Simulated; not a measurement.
# S on Pd (Palladium) (100), part 4 of 4

This session takes Pd (Palladium) and sets out to cut and relax a (100) slab, then find where and how strongly S adsorbs.

DFT LDA, scalar-relativistic, plane waves, PAW. Earlier steps stand in the parts before.

**6. S at the hollow over Pd site**

Input file input.yaml:

```yaml
crystal:
  lattice:
    - [3.8389498098, 0.0, 0.0]
    - [0.0, 3.8389498098, 0.0]
    - [0.0, 0.0, 24.7584247147]
  atoms:
    - { symbol: Pd, position: [0.0, 0.5, 0.3433174807] }
    - { symbol: Pd, position: [0.5, 0.0, 0.3433174807] }
    - { symbol: Pd, position: [0.5, 0.5, 0.4208456324] }
    - { symbol: Pd, position: [0.0, 0.0, 0.4208456324] }
    - { symbol: Pd, position: [0.0, 0.5, 0.4977066205] }
    - { symbol: Pd, position: [0.5, 0.0, 0.4977066205] }
    - { symbol: Pd, position: [0.5, 0.5, 0.5737299337] }
    - { symbol: Pd, position: [0.0, 0.0, 0.5737299337] }
    - { symbol: S, position: [0.0, 0.5, 0.6351231773] }
basis:
  ecutwfc: 420
kpoints:
  mp_grid: { grid: [8, 8, 1] }
hamiltonian:
  xc: lda
scf:
  occupations: { method: gaussian, width: 0.1 }
output:
  forces: true
  eigenvalues: true
  write_density: true
  write_potential: true
  elf: true
  volumetric_format: npy
relax:
  adjacent_minimum: "off"
  f_tol: 0.03
  max_steps: 70
  constraints: [{ sites: [0, 1, 2, 3] }]
efield:
  axis: 3
  dipole_correction: true
```

Launch:

```bash
$ dft run input.yaml --threads 2 --pin off --max-ram 5120MiB --backend cpu --events-out ev --progress --plain --runs-dir out
```

The log of the run:

```text
Warning: RAYON_NUM_THREADS=2 ignored (pool sized by the plan → 2); use --threads N
Engine: dft, x86_64-unknown-linux-gnu
Pseudopotentials: kind: paw
Pseudopotential: Pd, paw, valence charge 18, recommended cutoff 420 eV (normal), Pd.paw
Pseudopotential: S, paw, valence charge 6, recommended cutoff 420 eV (normal), S.paw
Functional definition: SPW92
  exchange = slater_x
  correlation = pw_c
Crystal: 9 atoms, lattice volume = 364.878 Å³
Basis set: ecut = 420 eV, 7155 PW (Γ)
Bands: 90, of which v1, the nominal top of the filled ones, is band 75 counted from 1 (74 counted from 0)
Symmetry: 8 space group operations
Space group: P4mm (ITA 99), of the structure as read, at distance tolerance 7.1e-5 Å
k-points: 15 of 64
Non-local potential: Pd, projectors of the file, l = 0: 2, l = 1: 2, l = 2: 2, l = 3: 1
Non-local potential: S, projectors of the file, l = 0: 2, l = 1: 2, l = 2: 2
PAW form: soft (Blöchl's): semilocal exchange-correlation on the pseudo side does not see the compensation charge
PAW frozen core: Pd, regenerated for the run's functional, and the local potential with it (the file was generated under x = pbe(κ = 0.804, μ = 0.2195149727645171), c = pbe(β = 0.06672455060314922))
PAW frozen core: S, regenerated for the run's functional, and the local potential with it (the file was generated under x = pbe(κ = 0.804, μ = 0.2195149727645171), c = pbe(β = 0.06672455060314922))
PAW one-centre angular grid: Pd, 590 points (default); XC on 64 Gauss nodes
PAW one-centre angular grid: S, 110 points (default); XC on 64 Gauss nodes
Initial density: superposition of atomic densities (neutral atoms: chi_scale 0, normalization atom), corrected by the library's trained network
Initial wavefunctions: pseudopotential atomic-orbital guess
Functional: x = slater, c = lda
SCF iter   1: F=—  HF=-55624.477455 eV  |F-HF|=—  |Δ(HF+E_count)|=         —  Δρ=1.23e-2  dr2=2.55e0  ethr=1.77e-3  p=-0.024 e·Å  D=-1.17e-2 V/Å  ΔV_dip=0.29 eV  dr2_dipole=3.66e-1  V_vac-E_F(+/−)=5.29/5.00 eV  ⟨swp⟩=7.9  Hψ=6236  notcnv=0  defer=44
efield: sawtooth ramp at fractional position 0.9392 (placed from the atoms, in the widest stretch of the axis that holds none; the zero of the levels goes with the place), width 0.1000; the density the first Hamiltonian is built on has a dipole p = -0.024 e·Å; the dipole correction subtracts the counter field D = -1.17e-2 V/Å, which shifts the + side's vacuum level by +0.29 eV against the − side's; the planar-averaged density in the ramp window peaks in size at 1.8e-5 e/Å³
preconditioner: auto → LDOS  [metal: Δε(μ)=0.024 eV  Ē_g=7.190 eV  σ=0.100 eV  W_gap=0.13  n_scr=82 (ndim 8)  ℏωp=18.0 eV  f_vac=0.600  D(μ)=17.37/eV (n_scr^D=158)  β→1.0]
SCF iter   2: F=—  HF=-55624.424553 eV  |F-HF|=—  |Δ(HF+E_count)|=   5.29e-2  Δρ=9.95e-3  dr2=4.83e-1  ethr=1.70e-3  p=0.028 e·Å  D=1.38e-2 V/Å  ΔV_dip=-0.34 eV  dr2_dipole=3.05e-3  V_vac-E_F(+/−)=5.34/5.68 eV  ⟨swp⟩=2.3  Hψ=2118  notcnv=0  defer=113
SCF iter   3: F=—  HF=-55624.356757 eV  |F-HF|=—  |Δ(HF+E_count)|=   6.78e-2  Δρ=3.84e-3  dr2=2.36e-1  ethr=3.22e-4  p=0.004 e·Å  D=2.19e-3 V/Å  ΔV_dip=-0.05 eV  dr2_dipole=3.35e-2  V_vac-E_F(+/−)=5.38/5.44 eV  ⟨swp⟩=2.0  Hψ=1942  notcnv=0  defer=113
SCF iter   4: F=—  HF=-55624.349665 eV  |F-HF|=—  |Δ(HF+E_count)|=   7.09e-3  Δρ=1.51e-3  dr2=2.20e-2  ethr=1.57e-4  p=0.010 e·Å  D=5.06e-3 V/Å  ΔV_dip=-0.13 eV  dr2_dipole=1.91e-3  V_vac-E_F(+/−)=5.42/5.55 eV  ⟨swp⟩=1.4  Hψ=1375  notcnv=0  defer=113
SCF iter   5: F=—  HF=-55624.347859 eV  |F-HF|=—  |Δ(HF+E_count)|=   1.81e-3  Δρ=8.44e-4  dr2=3.81e-3  ethr=1.47e-5  p=0.010 e·Å  D=5.15e-3 V/Å  ΔV_dip=-0.13 eV  dr2_dipole=3.57e-5  V_vac-E_F(+/−)=5.44/5.56 eV  ⟨swp⟩=1.8  Hψ=1865  notcnv=0  defer=113
SCF iter   6: F=—  HF=-55624.348031 eV  |F-HF|=—  |Δ(HF+E_count)|=   1.72e-4  Δρ=4.64e-4  dr2=1.56e-3  ethr=2.54e-6  p=0.009 e·Å  D=4.49e-3 V/Å  ΔV_dip=-0.11 eV  dr2_dipole=4.07e-5  V_vac-E_F(+/−)=5.44/5.55 eV  ⟨swp⟩=1.8  Hψ=1448  notcnv=0  defer=116
SCF iter   7: F=—  HF=-55624.348005 eV  |F-HF|=—  |Δ(HF+E_count)|=   2.59e-5  Δρ=2.31e-4  dr2=3.75e-4  ethr=1.04e-6  p=0.010 e·Å  D=4.82e-3 V/Å  ΔV_dip=-0.12 eV  dr2_dipole=1.35e-5  V_vac-E_F(+/−)=5.43/5.55 eV  ⟨swp⟩=1.5  Hψ=1314  notcnv=0  defer=116
SCF iter   8: F=—  HF=-55624.348019 eV  |F-HF|=—  |Δ(HF+E_count)|=   1.33e-5  Δρ=9.40e-5  dr2=6.28e-5  ethr=2.50e-7  p=0.010 e·Å  D=4.96e-3 V/Å  ΔV_dip=-0.12 eV  dr2_dipole=3.12e-6  V_vac-E_F(+/−)=5.43/5.55 eV  ⟨swp⟩=2.1  Hψ=1830  notcnv=0  defer=116
SCF iter   9: F=—  HF=-55624.348018 eV  |F-HF|=—  |Δ(HF+E_count)|=   9.89e-7  Δρ=5.30e-5  dr2=2.55e-5  ethr=1.50e-8  p=0.010 e·Å  D=4.95e-3 V/Å  ΔV_dip=-0.12 eV  dr2_dipole=3.62e-8  V_vac-E_F(+/−)=5.43/5.55 eV  ⟨swp⟩=25.1  Hψ=15745  notcnv=0
SCF iter  10: F=-55624.348011 eV  HF=-55624.348016 eV  |F-HF|=5.53e-6  |Δ(HF+E_count)|=   1.10e-6  Δρ=3.64e-5  dr2=8.23e-6  ethr=1.50e-8  p=0.010 e·Å  D=4.92e-3 V/Å  ΔV_dip=-0.12 eV  dr2_dipole=2.62e-8  V_vac-E_F(+/−)=5.43/5.55 eV  ⟨swp⟩=14.9  Hψ=11928  notcnv=0
SCF 1 converged in 10 iterations: F = -55624.348011 eV  dr2 = 8.23e-6
  Residual-converged pass: ⟨swp⟩=1.0  Hψ=1410  notcnv=0  max |occ|·‖R‖ = 7.1e-9 eV (tolerance 1.0e-8 eV)  dr2=8.23e-6  dr2_onsite=1.92e-7  max |Δocc| = 1.8e-10
relax step   1: F+E_penalty+E_count = -55624.34801095 eV  Δ(F+E_penalty+E_count) = +0.000e0 eV  max|allowed force component| = 2.265e0 eV/Å  Δτ_max = 0.0000 Å  (10 SCF iters, dr2 threshold 2.25e-5 eV, accepted)
[... 13 lines left out ...]
relax step   2: F+E_penalty+E_count = -55624.66755453 eV  Δ(F+E_penalty+E_count) = -3.195e-1 eV  max|allowed force component| = 8.508e-1 eV/Å  Δτ_max = 0.0998 Å  (7 SCF iters, dr2 threshold 1.00e-4 eV, accepted)
[... 9 lines left out ...]
relax step   3: F+E_penalty+E_count = -55624.70360001 eV  Δ(F+E_penalty+E_count) = -3.605e-2 eV  max|allowed force component| = 9.232e-2 eV/Å  Δτ_max = 0.0823 Å  (6 SCF iters, dr2 threshold 4.52e-5 eV, accepted)
[... 12 lines left out ...]
relax step   4: F+E_penalty+E_count = -55624.70430925 eV  Δ(F+E_penalty+E_count) = -7.092e-4 eV  max|allowed force component| = 1.993e-2 eV/Å  Δτ_max = 0.0237 Å  (9 SCF iters, accepted)
WARN: The output density's exchange-correlation potential varies sharply where the density is thin. Do not read a vacuum level from v_tot or v_xc, or from such a field of the output density. On a cell that repeats whose density bears no net charge and no dipole along the vacuum's axis use v_es (v_loc + v_h of the components); under efield.dipole_correction with no amplitude use v_es + v_field, which holds any external_charges[].barrier, or the levels of the report's work_function block, which leave it out; under a non-zero efield.amplitude the vacuum is tilted and has no level; on a cell that repeats and bears such a dipole with no correction it is tilted too, and efield.dipole_correction with no amplitude gives each side of its ramp a level where efield: is served; in a cell that repeats whose density bears a net charge (total_charge, or a fill off its count) it is curved and has none; of a slab under crystal.periodic whose density bears no net charge use v_es, which has a level on each side, short of where the two are joined; of another it falls or rises all the way out and has none; of a slab beside external_charges read slab_vacuum_level instead, which it has where they leave it neutral. The grid or the basis barely resolves most such structure, and the values can differ between equally converged runs; as a rule a tighter scf.convergence.dr2_threshold does not remove it. Where the density itself ripples (under the LDA too) a higher basis.ecutwfc lessens it. The files hold the spikes' plane waves up to the density's cutoff. Files: v_tot_of_output_density and the like, and their columns of v_z.tsv (output.write_potential); v_xc_of_output_density and the like, and their columns of v_comp_z.tsv (output.write_potential_components). Measured: with its Gaussian average of σ = 0.25 Å subtracted twice, the exchange-correlation potential is over 0.1 eV at 38 of the grid points where the equally averaged density (valence and model cores) is under 1e-3 e/Å³, and 0.271 eV at the most among them, at an averaged density of 4.9e-5 e/Å³. The input density's (outcome.potential() and, of a run that writes arrays, v_tot and v_xc) is over 0.1 eV, so measured, at 66 points of its own thin density, 0.271 eV at the most. See output.write_potential in the manual, Limitations
SCF converged after 9 iterations
Free energy (F): -55624.704309 eV
Harris-Foulkes:  -55624.704309 eV  (|F-HF|=1.26e-8)
Internal energy: -55624.621789 eV  (E = F + TS)
E sigma→0 (E₀):  -55624.663049 eV
Entropy (-TS):   -0.082520 eV (-9.169 meV/atom)
Fermi energy:    3.336338 eV
Dipole field:    D = 0.013013 V/Å  (p = 0.026239 e·Å, saw-weighted, corrected)
Work function:   Φ+ = 5.2352 eV   Φ− = 5.5574 eV
Levels:          The Fermi level and band energies are counted from a zero that moves with the ramp; work functions are not
--- Per-component energies (eV) ---
  E_band       = -3503.406700
  E_kinetic    = 4219.998470
  E_local      = -275658.163315  (includes V_loc(G=0)·N_el)
  E_nonlocal   = 1814.419399
  E_hartree    = 135279.671178
  E_xc         = -1436.960879
  E_vxc        = -1777.495218  (∫ρ·V_xc dr)
  E_paw        = -29552.504314  (= ΣΔE_a)
  E_vpaw       = -2662.587111  (= ΣTr[D̂ρ^β])
  E_aug_tail   = 0.001621  (compensation charges beyond the density's cutoff)
  E_efield     = 0.000171  (sawtooth field / dipole correction)
  E_vefield    = 1.065302  (∫n·V_field dr)
  E_ewald      = 109703.316811
  E_core_change = 5.599068  (= ΣΔE_core)
  E_smearing   = -0.082520  (= −TS)
  E_closure    = -0.000000  (closes the sum)
  Σ components = -55624.704309   (vs F -55624.704309, Δ=0.00e0)
--- Forces (eV/Å), atoms counted from 1 ---
  atom   1  Pd     0.00000000     0.00000000     0.07380830
  atom   2  Pd     0.00000000     0.00000000     0.30314526
  atom   3  Pd     0.00000000     0.00000000    -0.17956772
  atom   4  Pd     0.00000000     0.00000000    -0.17956772
  atom   5  Pd     0.00000000     0.00000000     0.01386574
  atom   6  Pd    -0.00000000     0.00000000     0.01255978
  atom   7  Pd     0.00000000     0.00000000    -0.01993260
  atom   8  Pd     0.00000000     0.00000000    -0.01993260
  atom   9  S      0.00000000     0.00000000    -0.00427633
  max |Σ_I F_I| component: 1.02e-4 eV/Å
--- Band table (eV; the first three rows and the last of 15) ---
  k-point 0: bands = ["-81.3803", "-81.3344", "-80.7214", "-80.6730", "-80.6311", "-80.6173", "-80.2228", "-80.1436", "-47.4221", "-47.4221", "-47.1764", "-47.1090", "-46.9265", "-46.9265", "-46.6455", "-46.6455", "-46.5885", "-46.5148", "-46.5148", "-46.4335", "-46.4290", "-46.3849", "-46.3849", "-46.3256", "-46.2948", "-46.2948", "-46.1523", "-46.1523", "-45.9268", "-45.9268", "-45.8868", "-45.7754", "-10.9755", "-3.6231", "-3.2915", "-2.6920", "-2.6920", "-2.2219", "-2.1599", "-2.0723", "-2.0475", "-1.6845", "-1.5555", "-1.4851", "-1.4399", "-1.4399", "-1.0001", "-0.6949", "-0.0647", "-0.0647", "0.0780", "0.6012", "0.6012", "1.1017", "1.1785", "1.1785", "1.4337", "1.6991", "1.7675", "1.9002", "1.9002", "2.0879", "2.3711", "2.3999", "2.4839", "2.4839", "2.8444", "2.9332", "2.9950", "3.0815", "3.3394", "3.3394", "3.3478", "3.6690", "3.7369", "3.7421", "3.9287", "3.9287", "4.0673", "5.4366", "7.2790", "8.1046", "8.1046", "8.5945", "8.8918", "9.4881", "9.9590", "10.4091", "10.5029", "10.5029"]
[... 3 lines left out ...]
--- Relaxed structure (4 steps of the walk, 4 accepted, 0 SCFs on fresh bases) ---
  F+E_penalty+E_count = -55624.70430925 eV   max|allowed force component| = 1.993e-2 eV/Å
  atoms:
    - { symbol: Pd, position: [0.0, 0.5, 0.34331748070000007] }
    - { symbol: Pd, position: [0.5, 0.0, 0.34331748070000007] }
    - { symbol: Pd, position: [0.5, 0.5, 0.42084563240000006] }
    - { symbol: Pd, position: [0.0, 0.0, 0.42084563240000006] }
    - { symbol: Pd, position: [-4.507294364706876e-36, 0.5, 0.5001589028964352] }
    - { symbol: Pd, position: [0.5, 0.0, 0.4972981378165447] }
    - { symbol: Pd, position: [0.5, 0.5, 0.5787257597216392] }
    - { symbol: Pd, position: [-7.838772808185872e-36, 0.0, 0.5787257597216392] }
    - { symbol: S, position: [4.624875956829664e-35, 0.5, 0.6298772512498355] }
```

Wall time 84 s (2 threads of Intel Xeon Platinum 8488C (Sapphire Rapids), shared host); peak memory 0.86 GiB.

Relaxation path:

| step | E - E(step 1) (eV/cell) | largest force component (eV/Å) |
| --- | --- | --- |
| 1 | 0.0000 | 2.2647 |
| 2 | -0.3195 | 0.8508 |
| 3 | -0.3556 | 0.0923 |
| 4 | -0.3563 | 0.0199 |

Step 1 is the start.

Read from this run: work function 5.24 eV (top face), 5.56 eV (bottom face); dipole along +c 0.026 e·Å per cell.

Plane-averaged electrostatic potential energy of an electron across the slab, counted from the Fermi level:

z (Å), V (eV) and a bar:
```
     2.75       5.56 ##############################
     3.03       5.56 ##############################
     3.58       5.56 ##############################
     3.85       5.56 ##############################
     4.40       5.56 ##############################
     4.68       5.56 ##############################
     4.95       5.55 ##############################
     5.50       5.54 ##############################
     5.78       5.53 ##############################
     6.05       5.50 ##############################
     6.60       5.28 ##############################
     6.88       4.96 #############################
     7.43       2.82 ##########################
     7.70      -1.07 #####################
     7.98      -7.53 #############
     8.53     -15.85 #
     8.80     -12.55 ######
     9.35      -1.85 ####################
     9.63      -2.76 ###################
     9.90      -8.31 ############
    10.45     -15.96 #
    10.73     -12.70 ######
    11.28      -2.01 ####################
    11.55      -2.87 ###################
    11.83      -8.32 ############
    12.38     -16.04 #
    12.65     -12.79 ######
    12.93      -6.96 #############
    13.48      -2.19 ####################
    13.75      -7.57 #############
    14.30     -16.97 
    14.58     -15.17 ##
    14.86     -10.79 ########
    15.41      -4.69 ################
    15.68      -3.50 ##################
    16.23       0.97 ########################
    16.51       3.44 ###########################
    16.78       4.49 #############################
    17.33       5.11 #############################
    17.61       5.18 #############################
    18.16       5.23 ##############################
    18.43       5.23 ##############################
    18.71       5.23 ##############################
    19.26       5.23 ##############################
    19.53       5.23 ##############################
    19.81       5.23 ##############################
    20.36       5.24 ##############################
    20.63       5.24 ##############################
    21.18       5.24 ##############################
    21.46       5.24 ##############################
```

Density in a lattice plane of the grid's cell (edges 3.84 and 24.76 Å, at 0.500 of the third edge), which holds Pd and S.

Ten even steps from ' ' (0.00 e/Å³) to '@' (13.93 e/Å³):
```
            
            
            
            
            
            
            
    ..++..  
      ::    
@@--      --
      ::    
    ..++..  
@@--      --
            
            
            
            
            
            
            
```
Columns run along the first of these edges and rows up along the second, over one cell in 6 and 20 even steps from the bottom left corner. Atoms in the plane (fractional): Pd at (0.00, 0.34), Pd at (0.50, 0.42), Pd at (1.00, 0.50), Pd at (0.50, 0.58), S at (0.00, 0.63).

ELF in the same plane.

Ten even steps from ' ' (0.00) to '@' (0.87):
```
            
            
            
            
            
##++      ++
@@@@==..==@@
####==**==##
::::--**--::
::**::..::**
::::--++--::
::::==**==::
--**::::::**
--::......::
            
            
            
            
            
            
```
Columns run along the first of these edges and rows up along the second, over one cell in 6 and 20 even steps from the bottom left corner. Atoms in the plane (fractional): Pd at (0.00, 0.34), Pd at (0.50, 0.42), Pd at (1.00, 0.50), Pd at (0.50, 0.58), S at (0.00, 0.63).

Both are smooth fields of the valence electrons: close to the nuclei they are not physical.

Outside the cores ELF peaks at 0.95 beside S, off the lines to its neighbours, 1.0 Å from S.

**7. S: energies by site**

No run of the free adsorbate is at hand at this level, so energies count from the lowest end. Places are fractions of a and b; there is one adsorbate per 14.7 Å². Heights count from the highest slab atom, and bonded means within 1.25 times the sum of covalent radii.

```csv
start,ends at,energy over the lowest (eV),height (Å),shortest contact (Å),"Δφ, top (eV)",Δ dipole (e·Å)
"top (Pd) at (0.50, 0.50)","(0.50, 0.50), 1 bonded",2.28,1.60,S–Pd 2.08,+0.18,-0.018
"bridge (Pd-Pd) at (0.25, 0.75)","(0.25, 0.75), 2 bonded",1.21,1.64,S–Pd 2.16,+0.01,-0.005
"hollow over Pd at (0.00, 0.50)","(0.00, 0.50), 4 bonded",0.00,1.27,S–Pd 2.30,-0.34,+0.026
```

**8. What came out**

What follows sums up all 4 parts.

| quantity | value |
| --- | --- |
| clean slab: work function | 5.57 eV |
| S: lowest end | from the hollow over Pd start, 4 bonded, 1.27 Å high |

It lowers the work function by 0.34 eV, as a dipole layer with its positive end outwards does. A start on a symmetric site keeps its symmetry, so an end may be a saddle point and not a minimum.
